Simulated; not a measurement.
# W: single points about a listed cell

How do energy, forces, pressure and gap of W change under random distortions, further strains and shifts, swapped elements? Each case is one self-consistent run.

The COD cell was measured well above room temperature, so it is larger than a cold one.

Computed with an electronic-structure code (DFT PBE, scalar-relativistic, plane waves, PAW, unless a step's input says otherwise).

1 further run of the same task is left out (set aside as unsound or not needed).

### 1 Starting point

The structure is cubic, space group Im-3m (No. 229). The conventional cell has a = 3.195 Å, b = 3.195 Å, c = 3.195 Å, α = 90.00°, β = 90.00°, γ = 90.00°. Around W (site symmetry m-3m) lie 8 W at 2.77 Å.

Structure file:

```cif
data_structure
_symmetry_space_group_name_H-M 'Im-3m'
_symmetry_Int_Tables_number 229
_cell_length_a 3.1946
_cell_length_b 3.1946
_cell_length_c 3.1946
_cell_angle_alpha 90.000
_cell_angle_beta 90.000
_cell_angle_gamma 90.000
_cell_volume 32.60
loop_
_atom_site_label
_atom_site_type_symbol
_atom_site_symmetry_multiplicity
_atom_site_Wyckoff_symbol
_atom_site_fract_x
_atom_site_fract_y
_atom_site_fract_z
_atom_site_occupancy
W1 W 2 a 0.00000 0.00000 0.00000 1
```

The structure comes from the Crystallography Open Database.

### 2 Substitution of an element, cell strained: W → Ir, first probe

The change: Ir takes all sites of W, and lengths are scaled by 0.922 as a first guess of the size; strain xx, yy, zz, yz, xz, xy = +4.2, +4.2, +4.2, +0.0, +0.0, +0.0 %.

input.yaml reads:

```yaml
crystal:
  lattice:
    - [-1.5344481973, 1.5344481973, 1.5344481973]
    - [1.5344481973, -1.5344481973, 1.5344481973]
    - [1.5344481973, 1.5344481973, -1.5344481973]
  atoms:
    - { symbol: Ir, position: [0.0, 0.0, 0.0] }
basis:
  ecutwfc: 420
kpoints:
  mp_grid: { grid: [8, 8, 8] }
hamiltonian:
  xc: pbe
scf:
  occupations: { method: gaussian, width: 0.1 }
output:
  forces: true
  stress: true
  eigenvalues: true
```

The program printed (excerpt; [...] marks lines left out):

```text
Warning: RAYON_NUM_THREADS=1 ignored (pool sized by the plan → 1); use --threads N
[...]
Pseudopotentials: kind: paw
Pseudopotential: Ir, paw, valence charge 17, recommended cutoff 420 eV (normal), Ir.paw
Functional definition: PBE
[...]
Crystal: 1 atoms, lattice volume = 14.452 Å³
Basis set: ecut = 420 eV, 321 PW (Γ), exchange–correlation on 36×36×36 points (8 copies of the dense FFT grid, shifted against one another)
Bands: 13, of which v1, the nominal top of the filled ones, is band 9 counted from 1 (8 counted from 0)
Symmetry: 48 space group operations
Space group: Im-3m (ITA 229), of the structure as read, at distance tolerance 2.4e-5 Å
k-points: 29 of 512
[...]
SCF iter   1: F=—  HF=-11934.631713 eV  |F-HF|=—  |Δ(HF+E_count)|=         —  Δρ=6.74e-3  dr2=2.25e-3  ethr=1.77e-3  ⟨swp⟩=5.0  Hψ=1891  notcnv=0
[...]
SCF iter   6: F=-11934.632224 eV  HF=-11934.632224 eV  |F-HF|=1.86e-10  |Δ(HF+E_count)|=  3.64e-10  Δρ=2.42e-6  dr2=3.80e-10  ethr=2.21e-11  ⟨swp⟩=2.9  Hψ=1212  notcnv=0
[...]
SCF converged after 6 iterations
Free energy (F): -11934.632224 eV
[...]
E sigma→0 (E₀):  -11934.624899 eV
Entropy (-TS):   -0.014651 eV (-14.651 meV/atom)
Fermi energy:    24.902234 eV
[...]
--- Forces (eV/Å), atoms counted from 1 ---
  atom   1  Ir     0.00000000    -0.00000000     0.00000000
[...]
--- Stress (GPa, compression-positive) ---
       13.877242      -0.000000      -0.000000
        0.000000      13.877242      -0.000000
        0.000000       0.000000      13.877242
  P = ⅓ Tr σ = 13.8772 GPa (138.772 kbar)
--- Band table (eV; the first three rows and the last of 29) ---
  k-point 0: bands = ["-67.4595", "-23.9827", "-23.9827", "-23.9827", "14.2619", "21.2844", "21.2844", "21.2844", "24.3676", "24.3676", "41.1153", "41.1153", "41.1153"]
[...]
```

Wall time 0.7 s (1 thread of an x86-64 CPU, shared host); peak memory 0.32 GiB.

### 3 One element swapped, cell strained: W → Ir

input.yaml, as its differences from that of step 2:

```diff
@@ -10,3 +10,3 @@
 kpoints:
-  mp_grid: { grid: [8, 8, 8] }
+  mp_grid: { grid: [20, 20, 20] }
 hamiltonian:
@@ -19 +19,2 @@
   eigenvalues: true
+  populations: true
```

The program printed (excerpt; [...] marks lines left out):

```text
Warning: RAYON_NUM_THREADS=1 ignored (pool sized by the plan → 1); use --threads N
[...]
[... 3 set-up lines as earlier in the session ...]
[...]
Crystal: 1 atoms, lattice volume = 14.452 Å³
Basis set: ecut = 420 eV, 321 PW (Γ), exchange–correlation on 36×36×36 points (8 copies of the dense FFT grid, shifted against one another)
Bands: 13, of which v1, the nominal top of the filled ones, is band 9 counted from 1 (8 counted from 0)
[... 2 set-up lines as earlier in the session ...]
k-points: 256 of 8000
[...]
SCF iter   1: F=—  HF=-11934.648770 eV  |F-HF|=—  |Δ(HF+E_count)|=         —  Δρ=5.98e-3  dr2=2.05e-3  ethr=1.77e-3  ⟨swp⟩=5.0  Hψ=16800  notcnv=0
[...]
SCF iter   6: F=-11934.649296 eV  HF=-11934.649296 eV  |F-HF|=3.64e-11  |Δ(HF+E_count)|=  8.37e-11  Δρ=1.11e-6  dr2=7.90e-11  ethr=9.15e-12  ⟨swp⟩=1.8  Hψ=10658  notcnv=0
[...]
SCF converged after 6 iterations
Free energy (F): -11934.649296 eV
[...]
E sigma→0 (E₀):  -11934.641890 eV
Entropy (-TS):   -0.014811 eV (-14.811 meV/atom)
Fermi energy:    24.919724 eV
[...]
--- Forces (eV/Å), atoms counted from 1 ---
  atom   1  Ir     0.00000000    -0.00000000     0.00000000
[...]
--- Stress (GPa, compression-positive) ---
       13.720822      -0.000000      -0.000000
       -0.000000      13.720822       0.000000
        0.000000       0.000000      13.720822
  P = ⅓ Tr σ = 13.7208 GPa (137.208 kbar)
--- Band table (eV; the first three rows and the last of 256) ---
  k-point 0: bands = ["-67.4533", "-23.9770", "-23.9770", "-23.9770", "14.2621", "21.2889", "21.2889", "21.2889", "24.3696", "24.3696", "41.1154", "41.1154", "41.1154"]
[...]
--- Löwdin populations: 1 site ---
  site symbol       q [e]
     0     Ir     16.8137
  spilling = 0.010959 (of n_electrons = 17.000000)
```

Run time: 4.5 s. Hardware: 1 thread of an x86-64 CPU, shared host; peak memory 0.36 GiB.

Site by site:

| atom | Löwdin electrons |
| --- | --- |
| Ir1 | 16.81 |

The Löwdin counts miss 0.19 of the 17 electrons, which the atomic orbitals do not span, so they are no charges.

### 4 A random distortion, cell strained

Against the listed cell: strain xx, yy, zz, yz, xz, xy = -0.6, +2.9, -2.6, +1.0, -1.6, +2.4 %.

input.yaml reads:

```yaml
crystal:
  lattice:
    - [-1.574234988, 1.621131716, 1.59682081]
    - [1.523951984, -1.588866256, 1.514272346]
    - [1.651065118, 1.665696386, -1.56455535]
  atoms:
    - { symbol: W, position: [0.0, 0.0, 0.0] }
basis:
  ecutwfc: 420
kpoints:
  mp_grid: { grid: [16, 16, 16] }
hamiltonian:
  xc: pbe
scf:
  occupations: { method: gaussian, width: 0.1 }
output:
  forces: true
  stress: true
  eigenvalues: true
```

The program printed (excerpt; [...] marks lines left out):

```text
Warning: RAYON_NUM_THREADS=1 ignored (pool sized by the plan → 1); use --threads N
[...]
[... 1 set-up line as earlier in the session ...]
Pseudopotential: W, paw, valence charge 14, recommended cutoff 420 eV (normal), W.paw
[... 1 set-up line as earlier in the session ...]
[...]
Crystal: 1 atoms, lattice volume = 16.218 Å³
Basis set: ecut = 420 eV, 327 PW (Γ), exchange–correlation on 40×36×40 points (8 copies of the dense FFT grid, shifted against one another)
Bands: 11, of which v1, the nominal top of the filled ones, is band 7 counted from 1 (6 counted from 0)
Symmetry: 2 space group operations
Space group: P-1 (ITA 2), of the structure as read, at distance tolerance 2.5e-5 Å
k-points: 2052 of 4096
[...]
SCF iter   1: F=—  HF=-10384.775816 eV  |F-HF|=—  |Δ(HF+E_count)|=         —  Δρ=2.52e-3  dr2=3.76e-4  ethr=1.77e-3  ⟨swp⟩=5.0  Hψ=118504  notcnv=0
[...]
SCF iter   6: F=-10384.775543 eV  HF=-10384.775543 eV  |F-HF|=5.46e-12  |Δ(HF+E_count)|=   3.03e-9  Δρ=7.55e-7  dr2=3.86e-11  ethr=3.19e-11  ⟨swp⟩=1.3  Hψ=67492  notcnv=0
[...]
SCF converged after 6 iterations
Free energy (F): -10384.775543 eV
[...]
E sigma→0 (E₀):  -10384.774435 eV
Entropy (-TS):   -0.002216 eV (-2.216 meV/atom)
Fermi energy:    22.064308 eV
[...]
--- Forces (eV/Å), atoms counted from 1 ---
  atom   1  W      0.00000000     0.00000000     0.00000000
[...]
--- Stress (GPa, compression-positive) ---
        0.376325      -7.161466       4.857330
       -7.161466      -9.538744      -3.327778
        4.857330      -3.327778       7.466843
  P = ⅓ Tr σ = -0.5652 GPa (-5.652 kbar)
--- Band table (eV; the first three rows and the last of 2052) ---
  k-point 0: bands = ["-52.0891", "-15.8064", "-15.7420", "-15.6018", "12.5455", "20.2129", "20.8116", "21.4490", "23.9171", "24.6947", "35.7120"]
[...]
```

Run time: 23 s. Hardware: 1 thread of an x86-64 CPU, shared host; peak memory 0.71 GiB.

### 5 A distortion of lower symmetry

What differs from the listed cell: strain xx, yy, zz, yz, xz, xy = +6.1, -2.9, -2.9, +0.0, +0.0, +0.0 %.

input.yaml reads:

```yaml
crystal:
  lattice:
    - [-1.693968596, 1.550211596, 1.550211596]
    - [1.693968596, -1.550211596, 1.550211596]
    - [1.693968596, 1.550211596, -1.550211596]
  atoms:
    - { symbol: W, position: [0.0, 0.0, 0.0] }
basis:
  ecutwfc: 420
kpoints:
  mp_grid: { grid: [16, 16, 16] }
hamiltonian:
  xc: pbe
scf:
  occupations: { method: gaussian, width: 0.1 }
output:
  forces: true
  stress: true
  eigenvalues: true
  populations: true
```

The program printed (excerpt; [...] marks lines left out):

```text
Warning: RAYON_NUM_THREADS=1 ignored (pool sized by the plan → 1); use --threads N
[...]
[... 3 set-up lines as earlier in the session ...]
[...]
Crystal: 1 atoms, lattice volume = 16.283 Å³
Basis set: ecut = 420 eV, 337 PW (Γ), exchange–correlation on 40×40×40 points (8 copies of the dense FFT grid, shifted against one another)
Bands: 11, of which v1, the nominal top of the filled ones, is band 7 counted from 1 (6 counted from 0)
Symmetry: 16 space group operations
Space group: I4/mmm (ITA 139), of the structure as read, at distance tolerance 2.5e-5 Å
k-points: 349 of 4096
[...]
SCF iter   1: F=—  HF=-10384.749288 eV  |F-HF|=—  |Δ(HF+E_count)|=         —  Δρ=3.14e-3  dr2=6.79e-4  ethr=1.77e-3  ⟨swp⟩=5.0  Hψ=20192  notcnv=0
[...]
SCF iter   6: F=-10384.748966 eV  HF=-10384.748966 eV  |F-HF|=7.28e-12  |Δ(HF+E_count)|=   1.38e-9  Δρ=6.48e-7  dr2=1.70e-11  ethr=5.46e-11  ⟨swp⟩=2.1  Hψ=12253  notcnv=0
[...]
SCF converged after 6 iterations
Free energy (F): -10384.748966 eV
[...]
E sigma→0 (E₀):  -10384.747564 eV
Entropy (-TS):   -0.002804 eV (-2.804 meV/atom)
Fermi energy:    21.914491 eV
[...]
--- Forces (eV/Å), atoms counted from 1 ---
  atom   1  W     -0.00000000    -0.00000000     0.00000000
[...]
--- Stress (GPa, compression-positive) ---
      -17.554305       0.000000       0.000000
        0.000000       6.427644       0.000000
        0.000000       0.000000       6.427644
  P = ⅓ Tr σ = -1.5663 GPa (-15.663 kbar)
--- Band table (eV; the first three rows and the last of 349) ---
  k-point 0: bands = ["-52.1959", "-15.8481", "-15.8293", "-15.8293", "12.4624", "20.4767", "20.4767", "21.5373", "23.3299", "24.7336", "35.4227"]
[...]
--- Löwdin populations: 1 site ---
  site symbol       q [e]
     0      W     13.8483
  spilling = 0.010834 (of n_electrons = 14.000000)
```

It took 4.8 s on 1 thread of an x86-64 CPU, shared host; peak memory 0.39 GiB.

Site by site:

| atom | Löwdin electrons |
| --- | --- |
| W1 | 13.85 |

The Löwdin counts miss 0.15 of the 14 electrons, which the atomic orbitals do not span, so they are no charges.

### 6 A change within a subgroup

Against the listed cell: strain xx, yy, zz, yz, xz, xy = -1.0, -1.0, -1.0, +2.0, +2.0, -2.0 %.

input.yaml reads:

```yaml
crystal:
  lattice:
    - [-1.580608215, 1.644500215, 1.580608215]
    - [1.644500215, -1.580608215, 1.580608215]
    - [1.516716215, 1.516716215, -1.516716215]
  atoms:
    - { symbol: W, position: [0.0, 0.0, 0.0] }
basis:
  ecutwfc: 420
kpoints:
  mp_grid: { grid: [18, 18, 18] }
hamiltonian:
  xc: pbe
scf:
  occupations: { method: gaussian, width: 0.1 }
output:
  forces: true
  stress: true
  eigenvalues: true
  populations: true
```

The program printed (excerpt; [...] marks lines left out):

```text
Warning: RAYON_NUM_THREADS=1 ignored (pool sized by the plan → 1); use --threads N
[...]
[... 3 set-up lines as earlier in the session ...]
[...]
Crystal: 1 atoms, lattice volume = 15.776 Å³
Basis set: ecut = 420 eV, 321 PW (Γ), exchange–correlation on 40×40×36 points (8 copies of the dense FFT grid, shifted against one another)
Bands: 11, of which v1, the nominal top of the filled ones, is band 7 counted from 1 (6 counted from 0)
Symmetry: 12 space group operations
Space group: R-3m (ITA 166), of the structure as read, at distance tolerance 2.5e-5 Å
k-points: 580 of 5832
[...]
SCF iter   1: F=—  HF=-10384.771531 eV  |F-HF|=—  |Δ(HF+E_count)|=         —  Δρ=2.21e-3  dr2=2.71e-4  ethr=1.77e-3  ⟨swp⟩=5.0  Hψ=33390  notcnv=0
[...]
SCF iter   6: F=-10384.771241 eV  HF=-10384.771241 eV  |F-HF|=4.37e-11  |Δ(HF+E_count)|=   4.63e-9  Δρ=8.02e-7  dr2=6.66e-11  ethr=3.27e-11  ⟨swp⟩=2.1  Hψ=20391  notcnv=0
[...]
SCF converged after 6 iterations
Free energy (F): -10384.771241 eV
[...]
E sigma→0 (E₀):  -10384.769579 eV
Entropy (-TS):   -0.003324 eV (-3.324 meV/atom)
Fermi energy:    22.745699 eV
[...]
--- Forces (eV/Å), atoms counted from 1 ---
  atom   1  W     -0.00000000     0.00000000     0.00000000
[...]
--- Stress (GPa, compression-positive) ---
        8.119074       7.116520      -7.116520
        7.116520       8.119074      -7.116520
       -7.116520      -7.116520       8.119074
  P = ⅓ Tr σ = 8.1191 GPa (81.191 kbar)
--- Band table (eV; the first three rows and the last of 580) ---
  k-point 0: bands = ["-51.3605", "-15.0129", "-15.0129", "-14.8058", "13.0957", "20.7525", "21.7731", "21.7731", "25.1355", "25.1355", "36.5387"]
[...]
--- Löwdin populations: 1 site ---
  site symbol       q [e]
     0      W     13.8559
  spilling = 0.010296 (of n_electrons = 14.000000)
```

Wall time 8.2 s (1 thread of an x86-64 CPU, shared host); peak memory 0.42 GiB.

Per atom:

| atom | Löwdin electrons |
| --- | --- |
| W1 | 13.86 |

### 7 Summary of results

| step | case | energy (meV/atom) | pressure (GPa) | largest force (eV/Å) | gap on the mesh (eV) |
| --- | --- | --- | --- | --- | --- |
| 3 | one element swapped, cell strained: W → Ir | n/a | 13.7 | 0.00 | 0.00 |
| 4 | a random distortion, cell strained | +0.0 | -0.6 | 0.00 | 0.00 |
| 5 | a distortion of lower symmetry | +26.9 | -1.6 | 0.00 | 0.00 |
| 6 | a change within a subgroup | +4.9* | 8.1 | 0.00 | 0.00 |

Energies are counted from step 4, with the smearing taken to zero; a star marks another k mesh, which can shift energies by itself, so starred rows don't rank against the others. Other atoms or functionals have another zero of energy (n/a). A gap of 0.00 means none on the mesh at this level.

What this shows: With one atom in the cell, moving it shifts the whole crystal, so no force arises from that. The distorted cells of the listed formula and level show no gap on the mesh. Spin-orbit coupling is left out for Ir, W.
